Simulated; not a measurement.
# CH₄BClSi: single points with varied inputs, part 2 of 2

Gaussian basis; the settings change from run to run.

## Step 7: MP2/aug-cc-pVDZ

This run has coordinates scaled by 0.92, a grid of angular degree 11, finite nuclei.

in.yaml reads:

```yaml
crystal:
  periodic: [false, false, false]
  atoms:
    - {symbol: Cl, position_ang: [-2.391816, 0.868265, 0.061291]}
    - {symbol: B, position_ang: [-0.897805, 0.410640, -0.221383]}
    - {symbol: C, position_ang: [0.342252, 0.704879, 0.336950]}
    - {symbol: Si, position_ang: [0.222467, -0.959561, -0.340619]}
    - {symbol: H, position_ang: [1.057110, 1.015313, -0.300565]}
    - {symbol: H, position_ang: [0.473259, 1.086964, 1.252498]}
    - {symbol: H, position_ang: [1.189989, -1.112258, -1.286304]}
    - {symbol: H, position_ang: [0.089368, -2.066681, 0.446981]}
basis:
  gaussian: {orbitals: aug-cc-pVDZ, final_grid: {core_spheres: 5, valence_spheres: 4, degree: 11}, nuclear_model: gaussian}
hamiltonian: {xc: {name: HF}}
correlation: {method: mp2}
```

The run is started by

```
> dft run in.yaml --threads 2 --pin off --events-out ev --progress --plain --max-ram 4352MiB
```

What it wrote:

```text
Functional definition: HF
  name "HF"
  cite "Fock, Z. Phys. 61, 126 (1930) doi:10.1007/BF01340294"
  parent pbe
  exchange = exact_x
  correlation = 0
1348 factors; integrals over basis functions are off by at most 4.3e-4 eV
mean field evaluation 1: about -22124.7588 eV, gradient 3.9e1 eV
mean field evaluation 2: about -22124.8612 eV, gradient 3.9e1 eV
mean field evaluation 4: about -22128.8301 eV, gradient 3.2e0 eV
mean field evaluation 8: about -22128.8796 eV, gradient 2.1e-1 eV
mean field -22128.87994905 eV, -813.2213386342 hartree, gradient 3.9e-6 eV, S^2 0.000000; 0 other end points of the search recorded, 0 dependent functions left out
12 core orbitals not correlated: weight in the atoms' cores, before any rotation towards them, 1.000 or more for the frozen orbitals, at most 0.000 for the correlated occupied ones
reference -22128.87994905 eV, -813.2213386342 hartree; 11, 11 occupied and 113, 113 virtual orbitals, 1348 factors
second order -12.84024915 eV of doubles, -0.00000000 eV of singles
Total energy: -22141.72019820 eV, -813.6932090870 hartree
```

Run time: 1.7 s. Hardware: 2 threads of Arm Neoverse V2, shared host.

## Step 8: rPW86-PBE/6-31++G**

This run has atoms shaken by 0.03 Å.

in.yaml reads:

```yaml
crystal:
  periodic: [false, false, false]
  atoms:
    - {symbol: Cl, position_ang: [-2.584364, 0.916805, 0.050907]}
    - {symbol: B, position_ang: [-0.985199, 0.441410, -0.237337]}
    - {symbol: C, position_ang: [0.393001, 0.752542, 0.322907]}
    - {symbol: Si, position_ang: [0.242166, -0.967995, -0.328530]}
    - {symbol: H, position_ang: [1.173426, 1.107573, -0.319176]}
    - {symbol: H, position_ang: [0.517011, 1.253804, 1.408732]}
    - {symbol: H, position_ang: [1.294550, -1.273858, -1.417197]}
    - {symbol: H, position_ang: [0.053367, -2.186601, 0.454152]}
basis:
  gaussian: {orbitals: "6-31++G**"}
hamiltonian: {xc: {name: rPW86-PBE}}
output: {forces: true}
```

Launched as before.

What it wrote:

```text
Functional definition: rPW86-PBE
  name "rPW86-PBE"
  cite "Murray, Lee & Langreth, J. Chem. Theory Comput. 5, 2754 (2009) doi:10.1021/ct900365q"
  cite "Perdew, Burke & Ernzerhof, Phys. Rev. Lett. 77, 3865 (1996) doi:10.1103/PhysRevLett.77.3865"
  parent pbe
  exchange = rpw86_x
  correlation = pbe_c
1086 factors; their error is unknown
mean field evaluation 1: about -22182.6303 eV, gradient 8.1e1 eV
mean field evaluation 2: about -22088.0994 eV, gradient 1.5e2 eV
mean field evaluation 4: about -22198.4088 eV, gradient 2.2e1 eV
mean field evaluation 8: about -22199.7386 eV, gradient 9.7e-2 eV
mean field evaluation 16: about -22199.6827 eV, gradient 6.3e-5 eV
mean field -22199.68265532 eV, -815.8232900977 hartree, gradient 1.5e-5 eV, S^2 0.000000; 0 other end points of the search recorded, 0 dependent functions left out
the calculation of the forces begins
reference -22199.68282498 eV, -815.8232963326 hartree; 23, 23 occupied and 85, 85 virtual orbitals, 1086 factors
Total energy: -22199.68282498 eV, -815.8232963326 hartree
Atom 0 at    -2.584364     0.916805     0.050907 Å, force    -1.291077     0.499218     0.295676 eV/Å
Atom 1 at    -0.985199     0.441410    -0.237337 Å, force     0.438783     0.369342    -0.588898 eV/Å
Atom 2 at     0.393001     0.752542     0.322907 Å, force    -0.148224     2.478407     3.753362 eV/Å
Atom 3 at     0.242166    -0.967995    -0.328530 Å, force     1.082021    -2.604236    -1.713189 eV/Å
Atom 4 at     1.173426     1.107573    -0.319176 Å, force     0.627704     0.470243    -0.637489 eV/Å
Atom 5 at     0.517011     1.253804     1.408732 Å, force    -0.157116    -1.056618    -2.153584 eV/Å
Atom 6 at     1.294550    -1.273858    -1.417197 Å, force    -0.518596     0.319602     0.527207 eV/Å
Atom 7 at     0.053367    -2.186601     0.454152 Å, force    -0.033495    -0.475959     0.516915 eV/Å
Dipole moment:     0.224041     0.056821     0.039719 e Å
```

Wall time 4.2 s (2 threads of Arm Neoverse V2, shared host).

Largest force 4.500 eV/Å, dipole 1.13 D.

## Step 9: RPA/ANO-RCC-VTZP

This run has charge +1, multiplicity 2, correlated electrons set to all.

in.yaml reads:

```yaml
crystal:
  periodic: [false, false, false]
  atoms:
    - {symbol: Cl, position_ang: [-2.599800, 0.943767, 0.066621]}
    - {symbol: B, position_ang: [-0.975875, 0.446348, -0.240634]}
    - {symbol: C, position_ang: [0.372013, 0.766173, 0.366250]}
    - {symbol: Si, position_ang: [0.241811, -1.043001, -0.370238]}
    - {symbol: H, position_ang: [1.149032, 1.103601, -0.326701]}
    - {symbol: H, position_ang: [0.514411, 1.181482, 1.361411]}
    - {symbol: H, position_ang: [1.293466, -1.208976, -1.398157]}
    - {symbol: H, position_ang: [0.097139, -2.246392, 0.485849]}
basis:
  gaussian: {orbitals: ANO-RCC-VTZP}
total_charge: 1
magnetization: {spin_polarized: true, initial_magnetization: 1}
hamiltonian: {xc: {name: r2SCAN}}
correlation: {method: rpa, electrons: all}
```

Launched as before.

What it wrote:

```text
Functional definition: r2SCAN
  name "r2SCAN"
  cite "Furness, Kaplan, Ning, Perdew & Sun, J. Phys. Chem. Lett. 11, 8208 (2020) doi:10.1021/acs.jpclett.0c02405"
  cite "Furness, Kaplan, Ning, Perdew & Sun, J. Phys. Chem. Lett. 11, 9248 (2020) doi:10.1021/acs.jpclett.0c03077"
  parent r2scan
  parameter k0 = 0.174
  parameter k1 = 0.065
  parameter a1 = 4.9479
  exchange = r2scan_x(k0 = k0, k1 = k1, a1 = a1)
  correlation = r2scan_c
1090 factors; integrals over basis functions are off by at most 8.9e-4 eV
mean field evaluation 1: about -22208.6551 eV, gradient 5.5e1 eV
mean field evaluation 2: about -22208.6527 eV, gradient 5.5e1 eV
mean field evaluation 4: about -22222.9375 eV, gradient 1.2e1 eV
mean field evaluation 8: about -22224.0481 eV, gradient 5.4e-1 eV
mean field evaluation 16: about -22224.0522 eV, gradient 1.3e-3 eV
mean field evaluation 32: about -22208.9663 eV, gradient 5.0e1 eV
mean field -22224.05224058 eV, -816.7188558378 hartree, gradient 2.8e-6 eV, S^2 0.754827; 3 other end points of the search recorded, 0 dependent functions left out
reference -22178.59468681 eV, -815.0483215488 hartree; 23, 22 occupied and 161, 162 virtual orbitals, 1090 factors
Total energy: -22208.27467966 eV, -816.1390411682 hartree
Relativity: scalar
```

It took 33 s on 2 threads of Arm Neoverse V2, shared host; peak memory 0.65 GiB.

⟨S²⟩ 0.755.

## Step 10: PBE-QIDH/def2-SVP

This run has a point charge of -1.00 e beside it, high accuracy.

in.yaml: that of step 9 with these lines changed.

```diff
@@ -12,6 +12,5 @@
 basis:
-  gaussian: {orbitals: ANO-RCC-VTZP}
-total_charge: 1
-magnetization: {spin_polarized: true, initial_magnetization: 1}
-hamiltonian: {xc: {name: r2SCAN}}
-correlation: {method: rpa, electrons: all}
+  gaussian: {orbitals: def2-SVP, point_charges: [{charge: -1.00, position_ang: [5.269, 0.766, -0.571]}]}
+hamiltonian: {xc: {name: PBE-QIDH}}
+accuracy: high
+output: {forces: true}
```

Launched as before.

What it wrote:

```text
Functional definition: PBE-QIDH
  name "PBE-QIDH"
  cite "Brémond, Sancho-García, Pérez-Jiménez & Adamo, J. Chem. Phys. 141, 031101 (2014) doi:10.1063/1.4890314"
  cite "Perdew, Burke & Ernzerhof, Phys. Rev. Lett. 77, 3865 (1996) doi:10.1103/PhysRevLett.77.3865"
  parameter a = 3^(-1/3)
  parameter c = 1/3
  exchange = (1 - a)*pbe_x + a*exact_x
  correlation = (1 - c)*pbe_c + c*(mp2_os + mp2_ss)
1859 factors; integrals over basis functions are off by at most 3.9e-9 eV
mean field evaluation 1: about -22147.5953 eV, gradient 2.9e1 eV
mean field evaluation 2: about -22147.6536 eV, gradient 2.9e1 eV
mean field evaluation 4: about -22149.9930 eV, gradient 2.3e0 eV
mean field evaluation 8: about -22150.0169 eV, gradient 5.2e-2 eV
mean field evaluation 16: about -22150.0169 eV, gradient 2.0e-5 eV
mean field -22150.01686804 eV, -813.9981060799 hartree, gradient 3.5e-8 eV, S^2 0.000000; 0 other end points of the search recorded, 0 dependent functions left out
12 core orbitals not correlated: weight in the atoms' cores, before any rotation towards them, 1.000 or more for the frozen orbitals, at most 0.000 for the correlated occupied ones
reference -22150.01686898 eV, -813.9981061145 hartree; 11, 11 occupied and 61, 61 virtual orbitals, 1859 factors
second order -14.05656261 eV of doubles, -0.00000000 eV of singles
the calculation of the forces begins
Total energy: -22154.70238985 eV, -814.1702958305 hartree
Atom 0 at    -2.599800     0.943767     0.066621 Å, force    -0.441056     0.138583     0.112927 eV/Å
Atom 1 at    -0.975875     0.446348    -0.240634 Å, force     0.366120    -0.098937    -0.074980 eV/Å
Atom 2 at     0.372013     0.766173     0.366250 Å, force    -0.367620    -0.074175    -0.090683 eV/Å
Atom 3 at     0.241811    -1.043001    -0.370238 Å, force     0.387019     0.029629    -0.078609 eV/Å
Atom 4 at     1.149032     1.103601    -0.326701 Å, force     0.265592    -0.049310    -0.082971 eV/Å
Atom 5 at     0.514411     1.181482     1.361411 Å, force     0.059280     0.060272     0.160527 eV/Å
Atom 6 at     1.293466    -1.208976    -1.398157 Å, force    -0.119918    -0.014480     0.064049 eV/Å
Atom 7 at     0.097139    -2.246392     0.485849 Å, force    -0.068769     0.010273    -0.006953 eV/Å
Dipole moment:     0.505223    -0.012488    -0.020321 e Å
```

Wall time 12 s (2 threads of Arm Neoverse V2, shared host).

Largest force 0.476 eV/Å, dipole 2.43 D.

## Step 11: The runs in one table

```tsv
level	charge	multiplicity	geometry	functions	energy (eV)	time
RPBE/def2-TZVPD	0	1	relaxed, point charge	199	-22178.776	3.1 s
B97/x2c-TZVPPall	0	3	relaxed	202	-22229.124	17 s
wB97X/6-31++G**	1	2	relaxed	108	-22167.636	53 s
SPW92/6-31G	-1	2	relaxed, point charge	52	-22087.501	0.65 s
LC-wPBE/cc-pVTZ-DK	1	2	relaxed	184	-22219.058	6.5 s
MP2/aug-cc-pVDZ	0	1	scaled	136	-22141.720	1.7 s
rPW86-PBE/6-31++G**	0	1	shaken	108	-22199.683	4.2 s
RPA/ANO-RCC-VTZP	1	2	relaxed	184	-22208.275	33 s
PBE-QIDH/def2-SVP	0	1	relaxed, point charge	84	-22154.702	12 s
```

## Step 12: Results

This closing draws on all 2 parts.

| quantity | value |
| --- | --- |
| runs | 9 |
| quickest | SPW92/6-31G, 0.65 s |
| slowest | wB97X/6-31++G**, 53 s |

In words: The runs differ in state or geometry as well as level, so their energies can't be set against each other. wB97X/6-31++G** took 82 times as long as SPW92/6-31G. The jobs differ in tasks and options as well as level.
